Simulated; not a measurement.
# C3H4OSi: single points with varied inputs

Aim: run C3H4OSi under a spread of inputs, and see what each costs and gives.

Program: an electronic-structure code, Gaussian basis. Level of theory: the settings change from run to run. These are calculated values, not measurements.

## 1. The molecule

An earlier PBE0-D4 in a triple-zeta def2 set relaxation fixed the geometry.

SMILES `C=C1[SiH2]C1=O`, 9 atoms, charge 0, spin multiplicity 1.

Atoms are counted from 1 here; the program's logs count them from 0.

Bond lengths: C1–C2 1.330 Å, C1–H6 1.088 Å, C1–H7 1.086 Å, C2–Si3 1.859 Å, C2–C4 1.472 Å, Si3–C4 1.902 Å, Si3–H8 1.485 Å, Si3–H9 1.485 Å, C4–O5 1.196 Å. Angles: C2–C1–H6 120.9°, C2–C1–H7 122.0°, H6–C1–H7 117.0°, C1–C2–Si3 156.6°, C1–C2–C4 134.8°, Si3–C2–C4 68.5°, C2–Si3–C4 46.0°, C2–Si3–H8 118.5°, C2–Si3–H9 118.7°, C4–Si3–H8 122.1°, C4–Si3–H9 122.6°, H8–Si3–H9 112.5°, C2–C4–Si3 65.4°, C2–C4–O5 139.0°, Si3–C4–O5 155.6°.

## 2. B2PLYP/cc-pVTZ

Options: high accuracy.

File in.yaml:

```yaml
crystal:
  periodic: [false, false, false]
  atoms:
    - {symbol: C, position_ang: [-1.170892, 1.061365, -0.531643]}
    - {symbol: C, position_ang: [-0.227398, 0.212448, -0.133956]}
    - {symbol: Si, position_ang: [0.635036, -0.961412, 1.021319]}
    - {symbol: C, position_ang: [1.022004, -0.299240, -0.719741]}
    - {symbol: O, position_ang: [1.657080, -0.189640, -1.727103]}
    - {symbol: H, position_ang: [-1.114739, 1.544145, -1.504747]}
    - {symbol: H, position_ang: [-2.026447, 1.305732, 0.091823]}
    - {symbol: H, position_ang: [0.040490, -2.304260, 1.241159]}
    - {symbol: H, position_ang: [1.273363, -0.415339, 2.245791]}
basis:
  gaussian: {orbitals: cc-pVTZ}
hamiltonian: {xc: {name: B2PLYP}}
accuracy: high
```

Launch:

```
$ dft run in.yaml --threads 2 --pin off --events-out ev --progress --plain --max-ram 4352MiB
```

The program printed:

```text
Functional definition: B2PLYP
  name "B2PLYP"
  cite "Grimme, J. Chem. Phys. 124, 034108 (2006) doi:10.1063/1.2148954"
  cite "Becke, Phys. Rev. A 38, 3098 (1988) doi:10.1103/PhysRevA.38.3098"
  cite "Lee, Yang & Parr, Phys. Rev. B 37, 785 (1988) doi:10.1103/PhysRevB.37.785"
  parameter a = 0.53
  parameter c = 0.27
  exchange = (1 - a)*b88_x + a*exact_x
  correlation = (1 - c)*lyp_c + c*(mp2_os + mp2_ss)
3655 factors; integrals over basis functions are off by at most 3.3e-9 eV
mean field evaluation 1: about -13079.9010 eV, gradient 4.7e1 eV
mean field evaluation 2: about -13080.1225 eV, gradient 4.7e1 eV
mean field evaluation 4: about -13084.8657 eV, gradient 9.5e0 eV
mean field evaluation 8: about -13085.0538 eV, gradient 8.1e-1 eV
mean field evaluation 16: about -13085.0560 eV, gradient 7.5e-4 eV
mean field -13085.05599527 eV, -480.8669384565 hartree, gradient 3.2e-8 eV, S^2 0.000000; 0 other end points of the search recorded, 0 dependent functions left out
9 core orbitals not correlated: weight in the atoms' cores, before any rotation towards them, 1.000 or more for the frozen orbitals, at most 0.000 for the correlated occupied ones
reference -13085.05602353 eV, -480.8669394951 hartree; 13, 13 occupied and 188, 188 virtual orbitals, 3655 factors
second order -27.39275645 eV of doubles, -0.00000000 eV of singles
Total energy: -13092.45206777 eV, -481.1387391078 hartree
```

Wall time 23 s (2 threads of Arm Neoverse V2, shared host); peak memory 1.2 GiB.

## 3. r2SCAN50/pcseg-2

Set apart from the defaults: D4 dispersion.

Edit in.yaml of step 2 so:

```diff
@@ -13,4 +13,4 @@
 basis:
-  gaussian: {orbitals: cc-pVTZ}
-hamiltonian: {xc: {name: B2PLYP}}
-accuracy: high
+  gaussian: {orbitals: pcseg-2}
+hamiltonian: {xc: {name: r2SCAN50}, dispersion: d4}
+output: {forces: true}
```

The command is unchanged.

The program printed (excerpt; [...] marks lines left out):

```text
Functional definition: r2SCAN50
  name "r2SCAN50"
  cite "Bursch, Neugebauer, Ehlert & Grimme, J. Chem. Phys. 156, 134105 (2022) doi:10.1063/5.0086040"
  cite "Furness, Kaplan, Ning, Perdew & Sun, J. Phys. Chem. Lett. 11, 8208 (2020) doi:10.1021/acs.jpclett.0c02405"
  cite "Furness, Kaplan, Ning, Perdew & Sun, J. Phys. Chem. Lett. 11, 9248 (2020) doi:10.1021/acs.jpclett.0c03077"
  parent r2scan
[...]
1248 factors; their error is unknown
[...]
mean field -13094.40668245 eV, -481.2105698725 hartree, gradient 5.2e-5 eV, S^2 0.000000; 0 other end points of the search recorded, 0 dependent functions left out
[...]
reference -13094.40669197 eV, -481.2105702222 hartree; 22, 22 occupied and 188, 188 virtual orbitals, 1248 factors
Total energy: -13094.46843739 eV, -481.2128393247 hartree
Atom 0 at    -1.170892     1.061365    -0.531643 Å, force     0.232438    -0.191549     0.063849 eV/Å
Atom 1 at    -0.227398     0.212448    -0.133956 Å, force    -0.219352     0.226149    -0.129043 eV/Å
Atom 2 at     0.635036    -0.961412     1.021319 Å, force    -0.130235     0.169231    -0.172051 eV/Å
Atom 3 at     1.022004    -0.299240    -0.719741 Å, force     0.443618     0.045342    -0.645703 eV/Å
Atom 4 at     1.657080    -0.189640    -1.727103 Å, force    -0.695374    -0.098154     1.062222 eV/Å
Atom 5 at    -1.114739     1.544145    -1.504747 Å, force    -0.001216    -0.178166     0.335440 eV/Å
Atom 6 at    -2.026447     1.305732     0.091823 Å, force     0.312331    -0.101595    -0.206296 eV/Å
Atom 7 at     0.040490    -2.304260     1.241159 Å, force     0.139409     0.234728    -0.063051 eV/Å
Atom 8 at     1.273363    -0.415339     2.245791 Å, force    -0.081620    -0.105986    -0.245366 eV/Å
Dipole moment:    -0.504063     0.080563     0.488964 e Å
```

Run time: 7.5 s. Hardware: 2 threads of Arm Neoverse V2, shared host; peak memory 0.49 GiB.

Largest force 1.273 eV/Å, dipole 3.40 D.

## 4. revPBE/def2-mTZVPP

Options: atoms shaken by 0.15 Å, D3(BJ) dispersion.

File in.yaml:

```yaml
crystal:
  periodic: [false, false, false]
  atoms:
    - {symbol: C, position_ang: [-1.177632, 1.182661, -0.524560]}
    - {symbol: C, position_ang: [-0.410048, 0.283427, -0.250521]}
    - {symbol: Si, position_ang: [0.663268, -1.022872, 1.044612]}
    - {symbol: C, position_ang: [0.860218, -0.266677, -0.569268]}
    - {symbol: O, position_ang: [1.525224, -0.249131, -1.930170]}
    - {symbol: H, position_ang: [-1.120569, 1.495347, -1.489082]}
    - {symbol: H, position_ang: [-1.808377, 0.915810, 0.310285]}
    - {symbol: H, position_ang: [-0.107108, -2.436327, 1.469150]}
    - {symbol: H, position_ang: [1.066439, -0.258568, 2.100917]}
basis:
  gaussian: {orbitals: def2-mTZVPP}
hamiltonian: {xc: {name: revPBE}, dispersion: d3bj}
output: {forces: true}
```

Same command.

The program printed (excerpt; [...] marks lines left out):

```text
Functional definition: revPBE
  name "revPBE"
  cite "Zhang & Yang, Phys. Rev. Lett. 80, 890 (1998) doi:10.1103/PhysRevLett.80.890"
  cite "Perdew, Burke & Ernzerhof, Phys. Rev. Lett. 77, 3865 (1996) doi:10.1103/PhysRevLett.77.3865"
[...]
1179 factors; their error is unknown
[...]
mean field -13092.09951864 eV, -481.1257831664 hartree, gradient 1.1e-5 eV, S^2 0.000000; 1 other end points of the search recorded, 0 dependent functions left out
[...]
reference -13092.09956880 eV, -481.1257850098 hartree; 22, 22 occupied and 106, 106 virtual orbitals, 1179 factors
Total energy: -13092.59029627 eV, -481.1438189116 hartree
Atom 0 at    -1.177632     1.182661    -0.524560 Å, force    -5.939737     3.421509     1.383329 eV/Å
Atom 1 at    -0.410048     0.283427    -0.250521 Å, force    10.283042    -8.523035     3.345992 eV/Å
Atom 2 at     0.663268    -1.022872     1.044612 Å, force    -3.403134    -2.524040    -0.423836 eV/Å
Atom 3 at     0.860218    -0.266677    -0.569268 Å, force     2.990465     0.711386    -9.656879 eV/Å
Atom 4 at     1.525224    -0.249131    -1.930170 Å, force    -2.889017    -0.503767     6.821603 eV/Å
Atom 5 at    -1.120569     1.495347    -1.489082 Å, force    -0.640262     2.400142    -2.723707 eV/Å
Atom 6 at    -1.808377     0.915810     0.310285 Å, force    -2.723318     2.111487    -0.367684 eV/Å
Atom 7 at    -0.107108    -2.436327     1.469150 Å, force     1.260023     1.473665    -0.671495 eV/Å
Atom 8 at     1.066439    -0.258568     2.100917 Å, force     1.061939     1.432653     2.292677 eV/Å
Dipole moment:    -0.381910    -0.044158     0.667492 e Å
```

Run time: 2 s. Hardware: 2 threads of Arm Neoverse V2, shared host.

Largest force 13.769 eV/Å, dipole 3.70 D.

## 5. r2SCANh/ANO-RCC-VTZP

Set apart from the defaults: charge +1, multiplicity 2, coordinates scaled by 1.05.

File in.yaml:

```yaml
crystal:
  periodic: [false, false, false]
  atoms:
    - {symbol: C, position_ang: [-1.229436, 1.114433, -0.558225]}
    - {symbol: C, position_ang: [-0.238768, 0.223070, -0.140653]}
    - {symbol: Si, position_ang: [0.666788, -1.009483, 1.072385]}
    - {symbol: C, position_ang: [1.073105, -0.314202, -0.755728]}
    - {symbol: O, position_ang: [1.739934, -0.199122, -1.813459]}
    - {symbol: H, position_ang: [-1.170476, 1.621353, -1.579984]}
    - {symbol: H, position_ang: [-2.127769, 1.371019, 0.096414]}
    - {symbol: H, position_ang: [0.042514, -2.419473, 1.303217]}
    - {symbol: H, position_ang: [1.337031, -0.436106, 2.358080]}
basis:
  gaussian: {orbitals: ANO-RCC-VTZP}
total_charge: 1
magnetization: {spin_polarized: true, initial_magnetization: 1}
hamiltonian: {xc: {name: r2SCANh}}
output: {forces: true}
```

Launched as before.

The program printed (excerpt; [...] marks lines left out):

```text
Functional definition: r2SCANh
  name "r2SCANh"
  cite "Bursch, Neugebauer, Ehlert & Grimme, J. Chem. Phys. 156, 134105 (2022) doi:10.1063/5.0086040"
  cite "Furness, Kaplan, Ning, Perdew & Sun, J. Phys. Chem. Lett. 11, 8208 (2020) doi:10.1021/acs.jpclett.0c02405"
  cite "Furness, Kaplan, Ning, Perdew & Sun, J. Phys. Chem. Lett. 11, 9248 (2020) doi:10.1021/acs.jpclett.0c03077"
  parent r2scan
[...]
1406 factors; their error is unknown
[...]
mean field -13106.33935952 eV, -481.6490876666 hartree, gradient 4.6e-5 eV, S^2 0.778475; 2 other end points of the search recorded, 0 dependent functions left out
[...]
reference -13106.33937564 eV, -481.6490882587 hartree; 22, 21 occupied and 188, 189 virtual orbitals, 1406 factors
Total energy: -13106.33937564 eV, -481.6490882587 hartree
Relativity: scalar
Atom 0 at    -1.229436     1.114433    -0.558225 Å, force     1.152923    -0.532961    -0.451370 eV/Å
Atom 1 at    -0.238768     0.223070    -0.140653 Å, force     0.271402    -0.571091     0.864680 eV/Å
Atom 2 at     0.666788    -1.009483     1.072385 Å, force    -1.849219     0.833997     0.669829 eV/Å
Atom 3 at     1.073105    -0.314202    -0.755728 Å, force     1.493968     1.569414    -4.884023 eV/Å
Atom 4 at     1.739934    -0.199122    -1.813459 Å, force    -3.017227    -0.694819     5.121415 eV/Å
Atom 5 at    -1.170476     1.621353    -1.579984 Å, force    -0.088325    -0.766961     1.551991 eV/Å
Atom 6 at    -2.127769     1.371019     0.096414 Å, force     1.472318    -0.561832    -0.826425 eV/Å
Atom 7 at     0.042514    -2.419473     1.303217 Å, force     0.732639     1.054161    -0.653227 eV/Å
Atom 8 at     1.337031    -0.436106     2.358080 Å, force    -0.168478    -0.329907    -1.392869 eV/Å
Dipole moment:    -0.401474     0.048964     0.423104 e Å
```

Wall time 33 s (2 threads of Arm Neoverse V2, shared host); peak memory 0.86 GiB.

Largest force 5.985 eV/Å, ⟨S²⟩ 0.778.

## 6. r2SCAN/aug-cc-pVDZ

This run has rVV10 dispersion.

File in.yaml:

```yaml
crystal:
  periodic: [false, false, false]
  atoms:
    - {symbol: C, position_ang: [-1.170892, 1.061365, -0.531643]}
    - {symbol: C, position_ang: [-0.227398, 0.212448, -0.133956]}
    - {symbol: Si, position_ang: [0.635036, -0.961412, 1.021319]}
    - {symbol: C, position_ang: [1.022004, -0.299240, -0.719741]}
    - {symbol: O, position_ang: [1.657080, -0.189640, -1.727103]}
    - {symbol: H, position_ang: [-1.114739, 1.544145, -1.504747]}
    - {symbol: H, position_ang: [-2.026447, 1.305732, 0.091823]}
    - {symbol: H, position_ang: [0.040490, -2.304260, 1.241159]}
    - {symbol: H, position_ang: [1.273363, -0.415339, 2.245791]}
basis:
  gaussian: {orbitals: aug-cc-pVDZ}
hamiltonian: {xc: {name: r2SCAN}, dispersion: rvv10}
output: {forces: true}
```

The command is unchanged.

The program printed (excerpt; [...] marks lines left out):

```text
Functional definition: r2SCAN+rVV10
  name "r2SCAN+rVV10"
  cite "Furness, Kaplan, Ning, Perdew & Sun, J. Phys. Chem. Lett. 11, 8208 (2020) doi:10.1021/acs.jpclett.0c02405"
  cite "Furness, Kaplan, Ning, Perdew & Sun, J. Phys. Chem. Lett. 11, 9248 (2020) doi:10.1021/acs.jpclett.0c03077"
  cite "Vydrov & Van Voorhis, J. Chem. Phys. 133, 244103 (2010) doi:10.1063/1.3521275"
  cite "Sabatini, Gorni & de Gironcoli, Phys. Rev. B 87, 041108(R) (2013) doi:10.1103/PhysRevB.87.041108"
  cite "Ning et al., Phys. Rev. B 106, 075422 (2022) doi:10.1103/PhysRevB.106.075422"
  parent "r2scan"
[...]
1432 factors; their error is unknown
[...]
mean field -13092.82551163 eV, -481.1524629164 hartree, gradient 2.2e-5 eV, S^2 0.000000; 0 other end points of the search recorded, 0 dependent functions left out
[...]
reference -13092.82554671 eV, -481.1524642056 hartree; 22, 22 occupied and 133, 133 virtual orbitals, 1432 factors
Total energy: -13092.82554671 eV, -481.1524642056 hartree
Atom 0 at    -1.170892     1.061365    -0.531643 Å, force    -0.401183     0.346653    -0.142168 eV/Å
Atom 1 at    -0.227398     0.212448    -0.133956 Å, force     0.346670    -0.273259     0.054713 eV/Å
Atom 2 at     0.635036    -0.961412     1.021319 Å, force     0.166595    -0.332607     0.427610 eV/Å
Atom 3 at     1.022004    -0.299240    -0.719741 Å, force    -0.547712     0.053774     0.589921 eV/Å
Atom 4 at     1.657080    -0.189640    -1.727103 Å, force     0.686660     0.089946    -1.035920 eV/Å
Atom 5 at    -1.114739     1.544145    -1.504747 Å, force     0.012132     0.128021    -0.255212 eV/Å
Atom 6 at    -2.026447     1.305732     0.091823 Å, force    -0.224113     0.073820     0.148093 eV/Å
Atom 7 at     0.040490    -2.304260     1.241159 Å, force    -0.106899    -0.177493     0.033501 eV/Å
Atom 8 at     1.273363    -0.415339     2.245791 Å, force     0.067851     0.091146     0.179462 eV/Å
Dipole moment:    -0.470615     0.107502     0.393607 e Å
```

Wall time 7.5 s (2 threads of Arm Neoverse V2, shared host).

Largest force 1.246 eV/Å, dipole 2.99 D.

(Part 1 of 2 ends here.)
